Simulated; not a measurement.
# MoW: one candidate of a structure search, part 2 of 2

Where does this trial cell of MoW go when cell and atoms are let free?

DFT PBE, scalar-relativistic, plane waves, PAW. The steps go on from the part before.

## Step 4: Spin check on a coarse mesh

input.yaml

```yaml
crystal:
  lattice:
    - [3.1707312527, 0.0, 0.0]
    - [0.0, 3.1707312527, 0.0]
    - [0.0, 0.0, 3.1707312527]
  atoms:
    - { symbol: Mo, position: [0.0, 0.0, 0.0], spin: 1.0 }
    - { symbol: W, position: [0.5, 0.5, 0.5] }
basis:
  ecutwfc: 420
kpoints:
  mp_grid: { grid: [6, 6, 6] }
hamiltonian:
  xc: pbe
scf:
  occupations: { method: gaussian, width: 0.1 }
  lower_state_search: "off"
output:
  forces: true
  stress: true
  eigenvalues: true
  populations: true
magnetization:
  spin_polarized: true
```

Launch:

```sh
$ dft run input.yaml --threads 1 --pin off --max-ram 2560MiB --backend cpu --events-out ev --progress --plain --runs-dir out
```

Log:

```text
[... 47 lines left out ...]
SCF 1 converged in 15 iterations: F = -15340.897721 eV  dr2 = 2.55e-12
SCF converged after 15 iterations
Magnetization: -0.0000 μB (14.0000 up, 14.0000 down)
Absolute magnetization: 0.0000 μB (∫|ρ↑−ρ↓|, with the PAW one-centre terms)
Spin contamination: 0.0000 ħ² per cell (⟨S²⟩ above its minimum at these occupations)
Per-site moments (μB) at R_I (Å): [(6.100554305429858e-7, 1.1326976980322259), (-5.017788670777077e-7, 1.1326976980322259)]
Free energy (F): -15340.897721 eV
Harris-Foulkes:  -15340.897721 eV  (|F-HF|=5.46e-12)
Internal energy: -15340.894104 eV  (E = F + TS)
E sigma→0 (E₀):  -15340.895912 eV
Entropy (-TS):   -0.003618 eV (-1.809 meV/atom)
Fermi energy:    21.582412 eV
--- Per-component energies (eV) ---
  E_band       = -144.405589
  E_kinetic    = 889.935194
  E_local      = -1400.094141  (includes V_loc(G=0)·N_el)
  E_nonlocal   = 142.896976
  E_hartree    = 479.533677
  E_xc         = -450.297718
  E_vxc        = -467.647921  (∫ρ·V_xc dr)
  E_paw        = -11763.514498  (= ΣΔE_a)
  E_vpaw       = -268.563069  (= ΣTr[D̂ρ^β])
  E_aug_tail   = -0.000021  (compensation charges beyond the density's cutoff)
  E_ewald      = -3239.353573
  E_smearing   = -0.003618  (= −TS)
  E_closure    = 0.000000  (closes the sum)
  Σ components = -15340.897721   (vs F -15340.897721, Δ=0.00e0)
--- Forces (eV/Å), atoms counted from 1 ---
  atom   1  Mo    -0.00000000    -0.00000000    -0.00000000
  atom   2  W      0.00000000    -0.00000000    -0.00000000
  max |Σ_I F_I| component: 4.04e-29 eV/Å
--- Stress (GPa, compression-positive) ---
        0.005580       0.000000       0.000000
        0.000000       0.005580       0.000000
        0.000000       0.000000       0.005580
  P = ⅓ Tr σ = 0.0056 GPa (0.056 kbar)
--- Band table (eV; the first three rows and the last of 40) ---
  k-point 0 ↑: bands = ["-52.5394", "-39.4233", "-16.7416", "-16.7416", "-16.7416", "-13.3477", "-13.3477", "-13.3477", "13.1263", "16.0251", "16.0251", "20.2803", "20.2803", "20.2803", "23.4790", "23.4790", "26.0561", "26.0561", "26.0561"]
  k-point 1 ↑: bands = ["-52.5370", "-39.4195", "-16.7831", "-16.7248", "-16.7248", "-13.4310", "-13.3608", "-13.3608", "13.7463", "16.3588", "16.5232", "20.2445", "20.2445", "20.5630", "22.6387", "23.7787", "24.4288", "24.4288", "25.5037"]
  k-point 2 ↑: bands = ["-52.5322", "-39.4120", "-16.8646", "-16.6908", "-16.6908", "-13.5947", "-13.3875", "-13.3875", "15.3306", "17.3378", "17.4685", "20.3549", "20.3549", "20.8018", "21.3771", "22.3862", "22.3862", "24.1945", "24.4431"]
  k-point 19 ↓: bands = ["-52.5125", "-39.3681", "-16.8722", "-16.8722", "-16.8722", "-13.6257", "-13.6257", "-13.6257", "18.7315", "18.7315", "18.7315", "18.8854", "18.8854", "18.8854", "23.9630", "23.9630", "24.8152", "24.8152", "28.2563"]
--- Löwdin populations: 2 sites ---
  site symbol       q [e]    m [muB]
     0     Mo     14.0841     0.0000
     1      W     13.7027    -0.0000
  spilling = 0.007613 (of n_electrons = 28.000000)
```

It took 12 s on 1 thread of Intel Xeon at 2.50GHz (Skylake/Cascade Lake), shared host; peak memory 0.32 GiB.

Per atom:

| atom | Löwdin electrons |
| --- | --- |
| Mo1 | 14.08 |
| W2 | 13.70 |

The Löwdin counts miss 0.21 of the 28 electrons, which the atomic orbitals do not span, so they are no charges.

The same cell is solved with trial moments on Mo. The largest site moment that stays is 0.00 μB and the cell's total 0.00 μB. The workflow keeps spin only above 0.25 μB on a site, so the next run goes without spin.

## Step 5: Relaxation on the finer mesh

The end of the coarse run is made exact in the group found at a tolerance of 0.06 Å and reduced to its primitive cell.

input.yaml

```yaml
crystal:
  lattice:
    - [3.1707312527, 0.0, 0.0]
    - [0.0, 3.1707312527, 0.0]
    - [0.0, 0.0, 3.1707312527]
  atoms:
    - { symbol: Mo, position: [0.0, 0.0, 0.0] }
    - { symbol: W, position: [0.5, 0.5, 0.5] }
basis:
  ecutwfc: 420
kpoints:
  mp_grid: { grid: [18, 18, 18] }
hamiltonian:
  xc: pbe
scf:
  occupations: { method: gaussian, width: 0.1 }
output:
  forces: true
  stress: true
  eigenvalues: true
  write_density: true
  write_potential: true
  elf: true
  volumetric_format: npy
relax:
  adjacent_minimum: "off"
  f_tol: 0.01
  max_steps: 80
  cell: { stress_tol: 0.05 }
```

Launch:

```sh
$ dft run input.yaml --threads 1 --pin off --max-ram 2560MiB --backend cpu --events-out ev --progress --plain --runs-dir out
```

Log:

```text
Warning: RAYON_NUM_THREADS=1 ignored (pool sized by the plan → 1); use --threads N
[... 9 set-up lines as earlier in the session ...]
Crystal: 2 atoms, lattice volume = 31.877 Å³
Basis set: ecut = 420 eV, 619 PW (Γ), exchange–correlation on 48×48×48 points (8 copies of the dense FFT grid, shifted against one another)
Bands: 18, of which v1, the nominal top of the filled ones, is band 14 counted from 1 (13 counted from 0)
Symmetry: 48 space group operations
Space group: Pm-3m (ITA 221), of the structure as read, at distance tolerance 3.2e-5 Å
k-points: 220 of 5832
[... 8 set-up lines as earlier in the session ...]
SCF iter   1: F=—  HF=-15340.867816 eV  |F-HF|=—  |Δ(HF+E_count)|=         —  Δρ=5.13e-3  dr2=1.70e-2  ethr=1.77e-3  ⟨swp⟩=5.0  Hψ=16848  notcnv=0
preconditioner: auto → none  [metal: Δε(μ)=0.016 eV  Ē_g=5.053 eV  σ=0.100 eV  W_gap=0.09  n_scr=6 (ndim 8)  ℏωp=22.8 eV  f_vac=0.000  D(μ)=1.24/eV (n_scr^D=6)  sad-step TF]
SCF iter   2: F=—  HF=-15340.868007 eV  |F-HF|=—  |Δ(HF+E_count)|=   1.91e-4  Δρ=3.94e-3  dr2=1.04e-2  ethr=6.07e-5  ⟨swp⟩=1.0  Hψ=5724  notcnv=0
SCF iter   3: F=—  HF=-15340.867007 eV  |F-HF|=—  |Δ(HF+E_count)|=   1.00e-3  Δρ=8.11e-4  dr2=4.01e-4  ethr=3.70e-5  ⟨swp⟩=1.6  Hψ=4117  notcnv=0
SCF iter   4: F=—  HF=-15340.866967 eV  |F-HF|=—  |Δ(HF+E_count)|=   3.95e-5  Δρ=2.47e-4  dr2=1.94e-5  ethr=1.43e-6  ⟨swp⟩=2.2  Hψ=4753  notcnv=0
SCF iter   5: F=—  HF=-15340.866958 eV  |F-HF|=—  |Δ(HF+E_count)|=   9.17e-6  Δρ=3.85e-5  dr2=3.65e-7  ethr=6.92e-8  ⟨swp⟩=2.0  Hψ=6201  notcnv=0
SCF iter   6: F=-15340.866958 eV  HF=-15340.866958 eV  |F-HF|=2.77e-9  |Δ(HF+E_count)|=   6.92e-8  Δρ=4.39e-6  dr2=5.05e-9  ethr=3.57e-10  ⟨swp⟩=9.2  Hψ=25469  notcnv=0
SCF 1 converged in 6 iterations: F = -15340.866958 eV  dr2 = 5.05e-9
relax step   1: F+E_penalty+E_count = -15340.86695807 eV  Δ(F+E_penalty+E_count) = +0.000e0 eV  max|allowed force component| = 9.729e-30 eV/Å  Δτ_max = 0.0000 Å  P = +0.270 GPa  Ω = 31.877 Å³  (6 SCF iters, dr2 threshold 1.00e-7 eV, accepted)
Crystal: 2 atoms, lattice volume = 31.987 Å³
[... 2 set-up lines as earlier in the session ...]
iter 1 solved again at ethr=2.00e-7 eV; its pass at ethr=3.10e-3 eV (dr2=5.61e-5 eV) is discarded
SCF iter   1: F=—  HF=-15340.866775 eV  |F-HF|=—  |Δ(HF+E_count)|=         —  Δρ=2.97e-4  dr2=5.01e-5  ethr=2.00e-7  ⟨swp⟩=2.0  Hψ=21826  notcnv=0
preconditioner: auto → none  [metal: Δε(μ)=0.006 eV  Ē_g=5.033 eV  σ=0.100 eV  W_gap=0.03  n_scr=6 (ndim 8)  ℏωp=22.7 eV  f_vac=0.000  D(μ)=1.26/eV (n_scr^D=6)]
SCF iter   2: F=—  HF=-15340.866771 eV  |F-HF|=—  |Δ(HF+E_count)|=   3.76e-6  Δρ=1.29e-4  dr2=8.23e-6  ethr=1.79e-7  ⟨swp⟩=1.1  Hψ=3977  notcnv=0
iter 3 did not close the SCF: its close was put off for the readings that it lacked (scf_convergence_deferred on its scf_iter line)
SCF iter   3: F=-15340.866770 eV  HF=-15340.866770 eV  |F-HF|=1.31e-7  |Δ(HF+E_count)|=   5.19e-7  Δρ=1.85e-5  dr2=1.64e-7  ethr=2.94e-8  ⟨swp⟩=1.4  Hψ=4059  notcnv=0
iter 4 did not close the SCF: its close was put off for the readings that it lacked (scf_convergence_deferred on its scf_iter line)
SCF iter   4: F=-15340.866770 eV  HF=-15340.866770 eV  |F-HF|=2.55e-10  |Δ(HF+E_count)|=   1.49e-8  Δρ=2.71e-6  dr2=1.14e-9  ethr=5.87e-10  ⟨swp⟩=1.8  Hψ=4245  notcnv=0
iter 5 did not close the SCF: its close was put off for the readings that it lacked (scf_convergence_deferred on its scf_iter line)
SCF iter   5: F=-15340.866770 eV  HF=-15340.866770 eV  |F-HF|=1.35e-10  |Δ(HF+E_count)|=  8.00e-11  Δρ=9.03e-7  dr2=1.82e-10  ethr=4.08e-12  ⟨swp⟩=2.0  Hψ=6825  notcnv=0
SCF iter   6: F=-15340.866770 eV  HF=-15340.866770 eV  |F-HF|=5.46e-12  |Δ(HF+E_count)|=  6.00e-11  Δρ=1.38e-7  dr2=3.95e-12  ethr=1.00e-12  ⟨swp⟩=4.0  Hψ=19024  notcnv=0
SCF 2 converged in 6 iterations: F = -15340.866770 eV  dr2 = 3.95e-12
relax step   2: F+E_penalty+E_count = -15340.86677036 eV  Δ(F+E_penalty+E_count) = +1.877e-4 eV  max|allowed force component| = 2.367e-30 eV/Å  Δτ_max = 0.0000 Å  P = -0.693 GPa  Ω = 31.987 Å³  energy of the carried Pulay correction = -4.157e-5 eV  (6 SCF iters, dr2 threshold 1.82e-7 eV, rejected (line search))
Crystal: 2 atoms, lattice volume = 31.908 Å³
iter 1 solved again at ethr=1.05e-7 eV; its pass at ethr=3.10e-3 eV (dr2=2.94e-5 eV) is discarded
SCF iter   1: F=—  HF=-15340.866975 eV  |F-HF|=—  |Δ(HF+E_count)|=         —  Δρ=2.16e-4  dr2=2.62e-5  ethr=1.05e-7  ⟨swp⟩=2.0  Hψ=21821  notcnv=0
preconditioner: auto → none  [metal: Δε(μ)=0.002 eV  Ē_g=5.047 eV  σ=0.100 eV  W_gap=0.01  n_scr=6 (ndim 8)  ℏωp=22.8 eV  f_vac=0.000  D(μ)=1.27/eV (n_scr^D=6)]
SCF iter   2: F=—  HF=-15340.866973 eV  |F-HF|=—  |Δ(HF+E_count)|=   1.58e-6  Δρ=9.38e-5  dr2=4.29e-6  ethr=9.37e-8  ⟨swp⟩=1.1  Hψ=3978  notcnv=0
SCF iter   3: F=—  HF=-15340.866973 eV  |F-HF|=—  |Δ(HF+E_count)|=   1.13e-7  Δρ=1.34e-5  dr2=8.51e-8  ethr=1.53e-8  ⟨swp⟩=1.4  Hψ=4053  notcnv=0
SCF iter   4: F=—  HF=-15340.866972 eV  |F-HF|=—  |Δ(HF+E_count)|=   1.16e-6  Δρ=1.99e-6  dr2=6.40e-10  ethr=3.04e-10  ⟨swp⟩=1.8  Hψ=4244  notcnv=0
SCF iter   5: F=—  HF=-15340.866972 eV  |F-HF|=—  |Δ(HF+E_count)|=  5.82e-11  Δρ=6.59e-7  dr2=9.78e-11  ethr=2.29e-12  ⟨swp⟩=2.0  Hψ=6801  notcnv=0
SCF iter   6: F=-15340.866972 eV  HF=-15340.866972 eV  |F-HF|=3.64e-12  |Δ(HF+E_count)|=  3.27e-11  Δρ=1.01e-7  dr2=2.17e-12  ethr=1.00e-12  ⟨swp⟩=5.9  Hψ=16931  notcnv=0
SCF 3 converged in 6 iterations: F = -15340.866972 eV  dr2 = 2.17e-12
relax step   3: F+E_penalty+E_count = -15340.86697223 eV  Δ(F+E_penalty+E_count) = -1.416e-5 eV  max|allowed force component| = 3.747e-30 eV/Å  Δτ_max = 0.0000 Å  P = -0.001 GPa  Ω = 31.908 Å³  energy of the carried Pulay correction = -1.164e-5 eV  (6 SCF iters, accepted)
[... 1 set-up line as earlier in the session ...]
iter 1 solved again at ethr=2.36e-8 eV; its pass at ethr=3.10e-3 eV (dr2=6.61e-6 eV) is discarded
SCF iter   1: F=—  HF=-15340.866987 eV  |F-HF|=—  |Δ(HF+E_count)|=         —  Δρ=3.15e-6  dr2=5.07e-10  ethr=2.36e-8  ⟨swp⟩=3.3  Hψ=29045  notcnv=0
eigensolver tolerance schedule: the retry pair's looser diagonalisation over-reported the residual by 13047.29 of it (diagonalisation noise at 0.11 of the residual, at the tolerance the schedule requests for it); recorded, not acted on — ethr = c·dr2/N_el stays at c = 1.0e-1
preconditioner: auto → none  [metal: Δε(μ)=0.003 eV  Ē_g=5.047 eV  σ=0.100 eV  W_gap=0.02  n_scr=6 (ndim 8)  ℏωp=22.8 eV  f_vac=0.000  D(μ)=1.26/eV (n_scr^D=6)]
SCF iter   2: F=—  HF=-15340.866987 eV  |F-HF|=—  |Δ(HF+E_count)|=   5.05e-7  Δρ=1.49e-6  dr2=9.47e-11  ethr=1.81e-12  ⟨swp⟩=3.1  Hψ=8408  notcnv=0
iter 3 did not close the SCF: its close was put off for the readings that it lacked (scf_convergence_deferred on its scf_iter line)
SCF iter   3: F=-15340.866987 eV  HF=-15340.866987 eV  |F-HF|=0.00e0  |Δ(HF+E_count)|=  6.18e-11  Δρ=2.74e-7  dr2=4.08e-12  ethr=1.00e-12  ⟨swp⟩=1.0  Hψ=3960  notcnv=0
iter 4 did not close the SCF: its close was put off for the readings that it lacked (scf_convergence_deferred on its scf_iter line)
SCF iter   4: F=-15340.866987 eV  HF=-15340.866987 eV  |F-HF|=5.46e-12  |Δ(HF+E_count)|=    0.00e0  Δρ=5.40e-8  dr2=6.77e-13  ethr=1.00e-12  ⟨swp⟩=1.0  Hψ=3960  notcnv=0
iter 5 did not close the SCF: its close was put off for the readings that it lacked (scf_convergence_deferred on its scf_iter line)
SCF iter   5: F=-15340.866987 eV  HF=-15340.866987 eV  |F-HF|=3.64e-12  |Δ(HF+E_count)|=    0.00e0  Δρ=1.80e-8  dr2=8.08e-14  ethr=1.00e-12  ⟨swp⟩=1.0  Hψ=3960  notcnv=0
iter 6 did not close the SCF: its close was put off for the readings that it lacked (scf_convergence_deferred on its scf_iter line)
SCF iter   6: F=-15340.866987 eV  HF=-15340.866987 eV  |F-HF|=5.46e-12  |Δ(HF+E_count)|=  1.82e-12  Δρ=3.84e-9  dr2=4.66e-15  ethr=1.00e-12  ⟨swp⟩=1.0  Hψ=3960  notcnv=0
SCF iter   7: F=-15340.866987 eV  HF=-15340.866987 eV  |F-HF|=0.00e0  |Δ(HF+E_count)|=  3.64e-12  Δρ=1.19e-9  dr2=4.83e-16  ethr=1.00e-12  ⟨swp⟩=2.2  Hψ=11527  notcnv=0
SCF 4 converged in 7 iterations: F = -15340.866987 eV  dr2 = 4.83e-16
relax step   4: F+E_penalty+E_count = -15340.86698653 eV  Δ(F+E_penalty+E_count) = -1.430e-5 eV  max|allowed force component| = 3.090e-30 eV/Å  Δτ_max = 0.0000 Å  P = -0.001 GPa  Ω = 31.908 Å³  stress off target by 1.22e-3 GPa  SCF on the basis re-selected at this cell (its energy is not comparable with the rows above)  (7 SCF iters)
basis re-selected at this cell: Δ(F+E_penalty+E_count) = -1.430e-5 eV, ΔP = -0.000 GPa vs the last step (what re-selecting the basis moved, of the pressure what is left beyond the Pulay correction that the steps carried, after the strain that the cell walked since its last selection, with what the two solves' SCF thresholds leave and, on support functions, any second-order correction that the steps lacked; it is no measure of the basis error at this ecutwfc). This SCF's stress stands 1.22e-3 GPa from its target on what of the cell is left free (relax.cell.stress_tol is 5.00e-2 GPa) and its largest allowed force component is 3.09e-30 eV/Å (relax.f_tol is 1.00e-2 eV/Å): within both
SCF converged after 7 iterations
Free energy (F): -15340.866987 eV
Harris-Foulkes:  -15340.866987 eV  (|F-HF|=0.00e0)
Internal energy: -15340.860663 eV  (E = F + TS)
E sigma→0 (E₀):  -15340.863825 eV
Entropy (-TS):   -0.006323 eV (-3.162 meV/atom)
Fermi energy:    21.529919 eV
--- Per-component energies (eV) ---
  E_band       = -145.151724
  E_kinetic    = 889.821008
  E_local      = -1401.226989  (includes V_loc(G=0)·N_el)
  E_nonlocal   = 142.836867
  E_hartree    = 479.777033
  E_xc         = -450.263886
  E_vxc        = -467.600481  (∫ρ·V_xc dr)
  E_paw        = -11763.492202  (= ΣΔE_a)
  E_vpaw       = -268.536175  (= ΣTr[D̂ρ^β])
  E_aug_tail   = -0.000021  (compensation charges beyond the density's cutoff)
  E_ewald      = -3238.312473
  E_smearing   = -0.006323  (= −TS)
  E_closure    = 0.000000  (closes the sum)
  Σ components = -15340.866987   (vs F -15340.866987, Δ=0.00e0)
--- Forces (eV/Å), atoms counted from 1 ---
  atom   1  Mo    -0.00000000    -0.00000000     0.00000000
  atom   2  W      0.00000000    -0.00000000     0.00000000
  max |Σ_I F_I| component: 6.44e-30 eV/Å
--- Stress (GPa, compression-positive) ---
       -0.001222      -0.000000       0.000000
       -0.000000      -0.001222      -0.000000
        0.000000      -0.000000      -0.001222
  P = ⅓ Tr σ = -0.0012 GPa (-0.012 kbar)
--- Band table (eV; the first three rows and the last of 220) ---
  k-point 0: bands = ["-52.5827", "-39.4451", "-16.7822", "-16.7822", "-16.7822", "-13.3703", "-13.3703", "-13.3703", "13.1063", "16.0073", "16.0073", "20.2548", "20.2548", "20.2548", "23.4502", "23.4502", "26.0202", "26.0202"]
  k-point 1: bands = ["-52.5824", "-39.4447", "-16.7872", "-16.7802", "-16.7802", "-13.3803", "-13.3718", "-13.3718", "13.1773", "16.0445", "16.0665", "20.2485", "20.2485", "20.2864", "23.3485", "23.4851", "25.7529", "25.7529"]
  k-point 2: bands = ["-52.5816", "-39.4434", "-16.8016", "-16.7744", "-16.7744", "-13.4091", "-13.3763", "-13.3763", "13.3870", "16.1559", "16.2384", "20.2333", "20.2333", "20.3809", "23.0572", "23.5874", "25.1321", "25.1321"]
  k-point 219: bands = ["-52.5560", "-39.3903", "-16.9126", "-16.9126", "-16.9126", "-13.6467", "-13.6467", "-13.6467", "18.7107", "18.7107", "18.7107", "18.8580", "18.8580", "18.8580", "23.9389", "23.9389", "24.7755", "24.7755"]
--- Relaxed structure (3 steps of the walk, 2 accepted, 1 SCFs on fresh bases) ---
  F+E_penalty+E_count = -15340.86698653 eV   max|allowed force component| = 3.090e-30 eV/Å   (the final SCF, on the basis selected at the relaxed cell)
  cell:  # Å, volume = 31.9078 Å³
    - [3.1717506256571006, -2.0061770254033705e-35, 3.209883240645393e-35]
    - [-2.0061770254033705e-35, 3.1717506256571006, 0.0]
    - [3.209883240645393e-35, 0.0, 3.1717506256571006]
  atoms:
    - { symbol: Mo, position: [-8.631797667505952e-48, 1.7263595335011904e-48, -2.8772658891686507e-49] }
    - { symbol: W, position: [0.5, 0.5, 0.5] }
```

It took 97 s on 1 thread of Intel Xeon at 2.50GHz (Skylake/Cascade Lake), shared host; peak memory 0.44 GiB.

The steps of the relaxation:

```csv
step,E - E(step 1) (eV/cell),largest force component (eV/Å),pressure (GPa),volume (Å³)
1,0.0000,0.0000,0.27,31.88
2,0.0002,0.0000,-0.69,31.99
3,0.0000,0.0000,0.00,31.91
4,0.0000,0.0000,0.00,31.91
```

Step 1 is the start. Step 4 repeats the geometry before it on a plane-wave basis chosen anew for that cell, so its energy need not be comparable with the rows above. Step 2 was tried and not accepted.

|  | before | after | change |
| --- | --- | --- | --- |
| a (Å) | 3.171 | 3.172 | 0.0 % |
| b (Å) | 3.171 | 3.172 | 0.0 % |
| c (Å) | 3.171 | 3.172 | 0.0 % |
| volume (Å³/atom) | 15.94 | 15.95 | +0.1 % |
| shortest distance (Å) | 2.746 | 2.747 | 0.0 % |
| space group (0.01 Å) | Pm-3m | Pm-3m | same |

The run keeps the 48 symmetry operations of the start, so it could not have lowered the symmetry.

Density in a lattice plane of the grid's cell (edges 3.17 and 3.17 Å, at 0.000 of the third edge), which holds Mo.

Ten even steps from '0' (0.24 e/Å³) to '9' (6.54 e/Å³):
```
999864100000000000146899
998753100000000000135789
776532100000000000123567
443321000000000000012334
211100000000000000000111
000000000000000000000000
000000000000000000000000
000000000000000000000000
000000000000000000000000
000000000000000000000000
000000000000000000000000
000000000000000000000000
000000000000000000000000
000000000000000000000000
211100000000000000000111
443321000000000000012334
776532100000000000123567
998753100000000000135789
999864100000000000146899
999964210000000001246999
```
Columns run along the first of these edges and rows up along the second, over one cell in 24 and 20 even steps from the bottom left corner. Atoms in the plane (fractional): Mo at (1.00, 1.00).

ELF in the same plane.

Ten even steps from '0' (0.14) to '9' (0.74):
```
457997410012321001479975
789997410023432001479998
999986311134543111368999
888764211245554211246788
554322122455655422122345
111111234455555443211111
000012344555555544321000
001223455555555555432210
222345555554445555554322
334455655544444555655443
222345555554445555554322
001223455555555555432210
000012344555555544321000
111111234455555443211111
554322122455655422122345
888764211245554211246788
999986311134543111368999
789997410023432001479998
457997410012321001479975
136897520012321002579863
```
Columns run along the first of these edges and rows up along the second, over one cell in 24 and 20 even steps from the bottom left corner. Atoms in the plane (fractional): Mo at (1.00, 1.00).

Both are smooth fields of the valence electrons: close to the nuclei they are not physical.

The highest ELF values outside the cores: 0.50 between the atoms, 1.8 Å from W.

## Step 6: Summary of results

What follows sums up all 2 parts. Changes of volume or cell count from the first structure of part 1.

```
                              quantity                                                                      value
symmetry at the end (tolerance 0.05 Å)                                                space group Pm-3m (No. 221)
                     conventional cell  a = 3.172 Å, b = 3.172 Å, c = 3.172 Å, α = 90.00°, β = 90.00°, γ = 90.00°
                                volume                                                              15.95 Å³/atom
              energy over the elements                                                              -0.01 eV/atom
                       gap on the mesh                                                               none (metal)
```

The symmetry goes from space group P4/mmm (No. 123) to space group Pm-3m (No. 221), and the volume per atom shrinks by 4.2 % from the first guess. The formation energy of this structure is too near zero to say whether it is bound against the elements. No finished test with a distortion of lower symmetry is shown, so the end may be a saddle point. Spin-orbit coupling is left out for W. Other magnetic orders were not searched.
